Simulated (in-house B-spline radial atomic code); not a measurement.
# Fe⁵⁺: a fraction of an electron removed from 3d

Aim: the energy of Fe⁵⁺ as a fraction of an electron is removed from 3d, to see how far it bends away from a straight line.

The numbers are computed with in-house B-spline radial atomic code version 1 (non-relativistic PBEsol, spin-polarised, spherical fractional occupations, point nucleus, basis-set limit), except any that are marked as measured or tabulated.

**The experiment to reproduce.**

From NIST Atomic Spectra Database: ionisation energy of Fe⁵⁺ 98.985 ± 0.015 eV.

The results are compared with them further down.

**1. What is computed**

* element: iron (Z = 26)
* charge: +5
* electrons: 21
* configuration: [Ar] 3d3
* Hamiltonian: non-relativistic
* nucleus: point

The outer shells:

[Ar] 3d3
```
[Ar] core
3d [↑ ][↑ ][↑ ][  ][  ]
```

Where spins are not typed, each open shell is filled with up spins first.

**2. The start, at fraction 0**

Settings of the run:

```ini
Z = 26
electrons = 21.0
configuration = [Ar] 3d3
hamiltonian = nr
method = pbesol
spin_polarised = True
```

The program writes no log. Results of the run, from its result record (rounded, main fields):

```text
status: converged
scf [iteration, energy, orbital gradient]:
  - [1, -1242.32834666, 0.813]
  - [2, -1251.79451928, 0.489]
  - [3, -1255.06628509, 0.127]
  - [4, -1255.35448731, 0.0313]
  - [5, -1255.36597973, 0.0186]
  - [6, -1255.3720911, 0.00113]
  - [7, -1255.37210699, 2.82e-05]
  - [8, -1255.372107, 2.07e-06]
  - [9, -1255.372107, 1.6e-07]
energy [hartree]: {"total": -1255.372107, "kinetic": 1254.41585266, "nuclear": -2922.44791628, "coulomb": 464.181721802, "xc": -51.5217651793}
orbitals [hartree, bohr; first row names the columns]:
  - ["name", "occ", "eps", "<r>", "<r^2>", "<1/r>", "r_max", "density_at_nucleus", "spin_orbit_zeta"]
  - ["1s up", 1.0, -257.70158, 0.05919, 0.0046975, 25.498, 0.038984, 5384.1, "-"]
  - ["1s down", 1.0, -257.70163, 0.059189, 0.0046974, 25.498, 0.038984, 5384.2, "-"]
  - ["2s up", 1.0, -32.880048, 0.27042, 0.086252, 5.4558, 0.22553, 488.94, "-"]
  - ["2s down", 1.0, -32.801095, 0.26996, 0.085948, 5.4656, 0.22533, 490.73, "-"]
  - ["2p up", 3.0, -28.819277, 0.23706, 0.06899, 5.4093, 0.18118, "-", 0.29537]
  - ["2p down", 3.0, -28.760179, 0.23657, 0.068679, 5.418, 0.181, "-", 0.29641]
  - ["3s up", 1.0, -6.4360145, 0.7911, 0.71756, 1.7865, 0.69815, 76.319, "-"]
  - ["3s down", 1.0, -6.2802026, 0.79417, 0.7234, 1.777, 0.6994, 75.306, "-"]
  - ["3p up", 3.0, -5.2245504, 0.81325, 0.77053, 1.6838, 0.70037, "-", 0.040846]
  - ["3p down", 3.0, -5.0704079, 0.81792, 0.77995, 1.6725, 0.70225, "-", 0.040158]
  - ["3d up", 3.0, -3.2323213, 0.85766, 0.89264, 1.4571, 0.65306, "-", 0.0032195]
sum_r [bohr^k]: {"-1": 112.4018, "1": 11.1314, "2": 9.364911}
density_at_nucleus [bohr^-3]: 11899.58
spin_density_at_nucleus [bohr^-3]: -0.806052
mass_velocity [hartree]: -34.59497
darwin [hartree]: 25.87948
```

Run time: 0.05 s. Hardware: 1 thread, shared host.

**3. 0.03 electron removed from 3d**

Settings of the run:

```ini
Z = 26
electrons = 20.97
configuration = [Ar] 3d2.97
hamiltonian = nr
method = pbesol
spin_polarised = True
```

Result record:

```text
status: converged
iterations: 9
energy [hartree]: {"total": -1255.2747517, "kinetic": 1254.31966324, "nuclear": -2921.66969309, "coulomb": 463.568660068, "xc": -51.4933819118}
orbitals [hartree, bohr; first row names the columns]:
  - ["name", "occ", "eps", "<r>"]
  - ["1s up", 1.0, -257.73198, 0.05919]
  - ["1s down", 1.0, -257.73203, 0.059189]
  - ["2s up", 1.0, -32.911306, 0.27041]
  - ["2s down", 1.0, -32.83287, 0.26996]
  - ["2p up", 3.0, -28.850546, 0.23705]
  - ["2p down", 3.0, -28.791834, 0.23657]
  - ["3s up", 1.0, -6.4624727, 0.79074]
  - ["3s down", 1.0, -6.3078421, 0.7938]
  - ["3p up", 3.0, -5.2507069, 0.81273]
  - ["3p down", 3.0, -5.0977232, 0.81736]
  - ["3d up", 2.97, -3.2580426, 0.85628]
sum_r [bohr^k]: {"-1": 112.3719, "1": 11.09758, "2": 9.320613}
energy_minus_base [hartree]: 0.0973552997
```

Run time: 0.05 s. Hardware: 1 thread, shared host.

energy_minus_base is the energy less that of the reference run.

**4. 0.15 electron removed from 3d**

Settings of the run:

```ini
Z = 26
electrons = 20.85
configuration = [Ar] 3d2.85
hamiltonian = nr
method = pbesol
spin_polarised = True
```

Result record:

```text
status: converged
iterations: 9
energy [hartree]: {"total": -1254.87758623, "kinetic": 1253.92719009, "nuclear": -2918.53389317, "coulomb": 461.108334104, "xc": -51.3792172431}
orbitals [hartree, bohr; first row names the columns]:
  - ["name", "occ", "eps", "<r>"]
  - ["1s up", 1.0, -257.85448, 0.05919]
  - ["1s down", 1.0, -257.85452, 0.05919]
  - ["2s up", 1.0, -33.037239, 0.2704]
  - ["2s down", 1.0, -32.960919, 0.26996]
  - ["2p up", 3.0, -28.976534, 0.23704]
  - ["2p down", 3.0, -28.919404, 0.23657]
  - ["3s up", 1.0, -6.5688343, 0.78932]
  - ["3s down", 1.0, -6.4189986, 0.79229]
  - ["3p up", 3.0, -5.3558679, 0.81063]
  - ["3p down", 3.0, -5.207588, 0.8151]
  - ["3d up", 2.85, -3.3615467, 0.85085]
sum_r [bohr^k]: {"-1": 112.2513, "1": 10.96329, "2": 9.146049}
energy_minus_base [hartree]: 0.49452077
```

Run time: 0.05 s. Hardware: 1 thread, shared host.

**5. 0.33 electron removed from 3d**

Settings of the run:

```ini
Z = 26
electrons = 20.67
configuration = [Ar] 3d2.67
hamiltonian = nr
method = pbesol
spin_polarised = True
```

Result record:

```text
status: converged
iterations: 9
energy [hartree]: {"total": -1254.25840239, "kinetic": 1253.31513076, "nuclear": -2913.76186172, "coulomb": 457.394462445, "xc": -51.2061338695}
orbitals [hartree, bohr; first row names the columns]:
  - ["name", "occ", "eps", "<r>"]
  - ["1s up", 1.0, -258.04095, 0.059191]
  - ["1s down", 1.0, -258.04097, 0.05919]
  - ["2s up", 1.0, -33.228824, 0.27037]
  - ["2s down", 1.0, -33.15582, 0.26996]
  - ["2p up", 3.0, -29.16824, 0.23702]
  - ["2p down", 3.0, -29.113589, 0.23657]
  - ["3s up", 1.0, -6.7299391, 0.78718]
  - ["3s down", 1.0, -6.5875045, 0.79001]
  - ["3p up", 3.0, -5.5151925, 0.80748]
  - ["3p down", 3.0, -5.3741764, 0.81171]
  - ["3d up", 2.67, -3.5186386, 0.84291]
sum_r [bohr^k]: {"-1": 112.0678, "1": 10.76478, "2": 8.891777}
energy_minus_base [hartree]: 1.11370461
```

It took 0.05 s on 1 thread, shared host.

**6. 0.49 electron removed from 3d**

Settings of the run:

```ini
Z = 26
electrons = 20.509999999999998
configuration = [Ar] 3d2.51
hamiltonian = nr
method = pbesol
spin_polarised = True
```

Result record:

```text
status: converged
iterations: 9
energy [hartree]: {"total": -1253.68412618, "kinetic": 1252.74727366, "nuclear": -2909.45174026, "coulomb": 454.070853609, "xc": -51.050513195}
orbitals [hartree, bohr; first row names the columns]:
  - ["name", "occ", "eps", "<r>"]
  - ["1s up", 1.0, -258.20939, 0.059191]
  - ["1s down", 1.0, -258.20941, 0.059191]
  - ["2s up", 1.0, -33.401795, 0.27035]
  - ["2s down", 1.0, -33.331885, 0.26995]
  - ["2p up", 3.0, -29.34136, 0.237]
  - ["2p down", 3.0, -29.289023, 0.23657]
  - ["3s up", 1.0, -6.8746843, 0.78525]
  - ["3s down", 1.0, -6.7390408, 0.78795]
  - ["3p up", 3.0, -5.6583789, 0.80467]
  - ["3p down", 3.0, -5.5240319, 0.80868]
  - ["3d up", 2.51, -3.6600974, 0.83606]
sum_r [bohr^k]: {"-1": 111.902, "1": 10.59117, "2": 8.672988}
energy_minus_base [hartree]: 1.68798082
```

It took 0.04 s on 1 thread, shared host.

**7. 0.5 electron removed from 3d**

Settings of the run:

```ini
Z = 26
electrons = 20.5
configuration = [Ar] 3d2.5
hamiltonian = nr
method = pbesol
spin_polarised = True
```

Result record:

```text
status: converged
iterations: 9
energy [hartree]: {"total": -1253.64748073, "kinetic": 1252.71103209, "nuclear": -2909.18023467, "coulomb": 453.862455396, "xc": -51.0407335419}
orbitals [hartree, bohr; first row names the columns]:
  - ["name", "occ", "eps", "<r>"]
  - ["1s up", 1.0, -258.22, 0.059191]
  - ["1s down", 1.0, -258.22002, 0.059191]
  - ["2s up", 1.0, -33.412689, 0.27035]
  - ["2s down", 1.0, -33.342977, 0.26995]
  - ["2p up", 3.0, -29.352264, 0.237]
  - ["2p down", 3.0, -29.300076, 0.23657]
  - ["3s up", 1.0, -6.8837783, 0.78513]
  - ["3s down", 1.0, -6.7485659, 0.78783]
  - ["3p up", 3.0, -5.6673763, 0.8045]
  - ["3p down", 3.0, -5.5334528, 0.80849]
  - ["3d up", 2.5, -3.6689948, 0.83564]
sum_r [bohr^k]: {"-1": 111.8915, "1": 10.58041, "2": 8.65953}
energy_minus_base [hartree]: 1.72462627
```

Run time: 0.04 s. Hardware: 1 thread, shared host.

**8. 0.59 electron removed from 3d**

Settings of the run:

```ini
Z = 26
electrons = 20.41
configuration = [Ar] 3d2.41
hamiltonian = nr
method = pbesol
spin_polarised = True
```

Result record:

```text
status: converged
iterations: 9
energy [hartree]: {"total": -1253.31365842, "kinetic": 1252.38085892, "nuclear": -2906.72548978, "coulomb": 451.98341409, "xc": -50.9524416385}
orbitals [hartree, bohr; first row names the columns]:
  - ["name", "occ", "eps", "<r>"]
  - ["1s up", 1.0, -258.31595, 0.059191]
  - ["1s down", 1.0, -258.31596, 0.059191]
  - ["2s up", 1.0, -33.511166, 0.27033]
  - ["2s down", 1.0, -33.443262, 0.26995]
  - ["2p up", 3.0, -29.450844, 0.23699]
  - ["2p down", 3.0, -29.400008, 0.23657]
  - ["3s up", 1.0, -6.9658721, 0.78404]
  - ["3s down", 1.0, -6.8345756, 0.78666]
  - ["3p up", 3.0, -5.7486049, 0.80292]
  - ["3p down", 3.0, -5.618529, 0.80679]
  - ["3d up", 2.41, -3.7493673, 0.83188]
sum_r [bohr^k]: {"-1": 111.7971, "1": 10.48398, "2": 8.539531}
energy_minus_base [hartree]: 2.05844858
```

Run time: 0.04 s. Hardware: 1 thread, shared host.

**9. 0.71 electron removed from 3d**

Settings of the run:

```ini
Z = 26
electrons = 20.29
configuration = [Ar] 3d2.29
hamiltonian = nr
method = pbesol
spin_polarised = True
```

Result record:

```text
status: converged
iterations: 9
energy [hartree]: {"total": -1252.85726462, "kinetic": 1251.92937037, "nuclear": -2903.42125437, "coulomb": 449.468586036, "xc": -50.8339666543}
orbitals [hartree, bohr; first row names the columns]:
  - ["name", "occ", "eps", "<r>"]
  - ["1s up", 1.0, -258.44512, 0.059192]
  - ["1s down", 1.0, -258.44512, 0.059191]
  - ["2s up", 1.0, -33.643684, 0.27031]
  - ["2s down", 1.0, -33.578261, 0.26994]
  - ["2p up", 3.0, -29.583519, 0.23697]
  - ["2p down", 3.0, -29.53454, 0.23657]
  - ["3s up", 1.0, -7.0760185, 0.78258]
  - ["3s down", 1.0, -6.9500434, 0.7851]
  - ["3p up", 3.0, -5.8576106, 0.80082]
  - ["3p down", 3.0, -5.7327657, 0.80452]
  - ["3d up", 2.29, -3.8573518, 0.82695]
sum_r [bohr^k]: {"-1": 111.67, "1": 10.35664, "2": 8.382581}
energy_minus_base [hartree]: 2.51484238
```

It took 0.04 s on 1 thread, shared host.

**10. 0.84 electron removed from 3d**

Settings of the run:

```ini
Z = 26
electrons = 20.16
configuration = [Ar] 3d2.16
hamiltonian = nr
method = pbesol
spin_polarised = True
```

Result record:

```text
status: converged
iterations: 9
energy [hartree]: {"total": -1252.34814861, "kinetic": 1251.42561962, "nuclear": -2899.80157185, "coulomb": 446.732486972, "xc": -50.7046833436}
orbitals [hartree, bohr; first row names the columns]:
  - ["name", "occ", "eps", "<r>"]
  - ["1s up", 1.0, -258.58663, 0.059192]
  - ["1s down", 1.0, -258.58663, 0.059192]
  - ["2s up", 1.0, -33.788798, 0.27029]
  - ["2s down", 1.0, -33.726156, 0.26993]
  - ["2p up", 3.0, -29.728832, 0.23695]
  - ["2p down", 3.0, -29.681934, 0.23656]
  - ["3s up", 1.0, -7.1962178, 0.78099]
  - ["3s down", 1.0, -7.0761382, 0.7834]
  - ["3p up", 3.0, -5.9765921, 0.79854]
  - ["3p down", 3.0, -5.857546, 0.80205]
  - ["3d up", 2.16, -3.9753828, 0.82172]
sum_r [bohr^k]: {"-1": 111.5308, "1": 10.22024, "2": 8.216344}
energy_minus_base [hartree]: 3.02395839
```

Wall time 0.04 s (1 thread, shared host).

**11. 0.89 electron removed from 3d**

Settings of the run:

```ini
Z = 26
electrons = 20.11
configuration = [Ar] 3d2.11
hamiltonian = nr
method = pbesol
spin_polarised = True
```

Result record:

```text
status: converged
iterations: 9
energy [hartree]: {"total": -1252.14823803, "kinetic": 1251.22778679, "nuclear": -2898.39833017, "coulomb": 445.67701383, "xc": -50.6547084842}
orbitals [hartree, bohr; first row names the columns]:
  - ["name", "occ", "eps", "<r>"]
  - ["1s up", 1.0, -258.6415, 0.059192]
  - ["1s down", 1.0, -258.6415, 0.059192]
  - ["2s up", 1.0, -33.845038, 0.27028]
  - ["2s down", 1.0, -33.783493, 0.26993]
  - ["2p up", 3.0, -29.785156, 0.23694]
  - ["2p down", 3.0, -29.739079, 0.23656]
  - ["3s up", 1.0, -7.2426872, 0.78038]
  - ["3s down", 1.0, -7.1249117, 0.78274]
  - ["3p up", 3.0, -6.0225983, 0.79767]
  - ["3p down", 3.0, -5.9058195, 0.8011]
  - ["3d up", 2.11, -4.0210668, 0.81973]
sum_r [bohr^k]: {"-1": 111.4769, "1": 10.16819, "2": 8.153424}
energy_minus_base [hartree]: 3.22386897
```

Wall time 0.04 s (1 thread, shared host).

**12. 1 electron removed from 3d**

Settings of the run:

```ini
Z = 26
electrons = 20.0
configuration = [Ar] 3d2
hamiltonian = nr
method = pbesol
spin_polarised = True
```

Result record:

```text
status: converged
iterations: 9
energy [hartree]: {"total": -1251.7003693, "kinetic": 1250.78451688, "nuclear": -2895.28966334, "coulomb": 443.349067144, "xc": -50.5442899949}
orbitals [hartree, bohr; first row names the columns]:
  - ["name", "occ", "eps", "<r>"]
  - ["1s up", 1.0, -258.76306, 0.059192]
  - ["1s down", 1.0, -258.76305, 0.059192]
  - ["2s up", 1.0, -33.969597, 0.27026]
  - ["2s down", 1.0, -33.910515, 0.26993]
  - ["2p up", 3.0, -29.909916, 0.23693]
  - ["2p down", 3.0, -29.865682, 0.23656]
  - ["3s up", 1.0, -7.3453815, 0.77902]
  - ["3s down", 1.0, -7.2327469, 0.78129]
  - ["3p up", 3.0, -6.124284, 0.79575]
  - ["3p down", 3.0, -6.0125662, 0.79902]
  - ["3d up", 2.0, -4.1221283, 0.81543]
sum_r [bohr^k]: {"-1": 111.3573, "1": 10.0545, "2": 8.016928}
energy_minus_base [hartree]: 3.6717377
```

Wall time 0.04 s (1 thread, shared host).

**13. The energy along the path**

| fraction | energy change (eV) | less the straight line (eV) | level 3d up (eV) | sum of <r²> (bohr²) |
| --- | --- | --- | --- | --- |
| 0 | 0.0000 | 0.0000 | -87.956 | 9.3649 |
| 0.03 | 2.6492 | -0.3482 | -88.656 | 9.3206 |
| 0.15 | 13.4566 | -1.5304 | -91.472 | 9.1460 |
| 0.33 | 30.3054 | -2.6659 | -95.747 | 8.8918 |
| 0.49 | 45.9323 | -3.0251 | -99.596 | 8.6730 |
| 0.5 | 46.9295 | -3.0271 | -99.838 | 8.6595 |
| 0.59 | 56.0132 | -2.9355 | -102.03 | 8.5395 |
| 0.71 | 68.4323 | -2.5059 | -104.96 | 8.3826 |
| 0.84 | 82.2861 | -1.6409 | -108.18 | 8.2163 |
| 0.89 | 87.7259 | -1.1967 | -109.42 | 8.1534 |
| 1 | 99.9131 | 0.0000 | -112.17 | 8.0169 |

What this shows: From fraction 0 to 1 the energy changes by 99.913 eV. It sags under the straight line by up to 3.03 eV (at 0.5); exact theory is straight between whole electron numbers, so this convex bend is an error (delocalisation) that favours fractional charges. Slater's transition state, the slope from the orbital energy at fraction 0.5 (Janak's theorem), gives 99.838 eV for the whole step. The tabulated ionisation energy is 98.985 ± 0.015 eV (measured; NIST Atomic Spectra Database), so the whole step is off by +0.93 eV, and minus the highest level at fraction 0 (87.956 eV) by -11.03 eV. Open shells are averaged (over orientations, and over spins where the run is restricted), while tables refer to the lowest levels.
